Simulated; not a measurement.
# ScAs: the cost of one run

Computed with an electronic-structure code (DFT PBEsol, scalar-relativistic, plane waves, PAW, unless a step's input says otherwise).

1 further run of the same task is left out (set aside as unsound or not needed).

**1. Starting point**

It takes space group Fm-3m (No. 225, cubic). The conventional cell has a = 5.487 Å, b = 5.487 Å, c = 5.487 Å, α = 90.00°, β = 90.00°, γ = 90.00°. Around Sc (site symmetry m-3m) lie 6 As at 2.74 Å. As (site symmetry m-3m) has 6 Sc at 2.74 Å as nearest neighbours.

Coordinates:

```
Sc As
1.0
     0.00000    2.74350    2.74350
     2.74350    0.00000    2.74350
     2.74350    2.74350    0.00000
Sc As
1 1
Direct
  0.00000 0.00000 0.00000
  0.50000 0.50000 0.50000
```

The structure comes from the Crystallography Open Database.

**2. A change within the space group**

Against the listed cell: strain xx, yy, zz, yz, xz, xy = +0.2, +0.2, +0.2, +0.0, +0.0, +0.0 %.

input.yaml

```yaml
crystal:
  lattice:
    - [0.0, 2.74832856, 2.74832856]
    - [2.74832856, 0.0, 2.74832856]
    - [2.74832856, 2.74832856, 0.0]
  atoms:
    - { symbol: Sc, position: [0.0, 0.0, 0.0] }
    - { symbol: As, position: [0.5, 0.5, 0.5] }
basis:
  ecutwfc: 420
kpoints:
  mp_grid: { grid: [14, 14, 14] }
hamiltonian:
  xc: pbesol
scf:
  occupations: { method: gaussian, width: 0.1 }
output:
  forces: true
  stress: true
  eigenvalues: true
```

Command:

```
$ dft run input.yaml --threads 1 --pin off --max-ram 1331MiB --backend cpu --events-out ev --progress --plain --runs-dir out
```

What time and memory should one allow on 1 thread of an x86-64 CPU, shared host?

About 7 s, with a peak of 0.39 GiB.
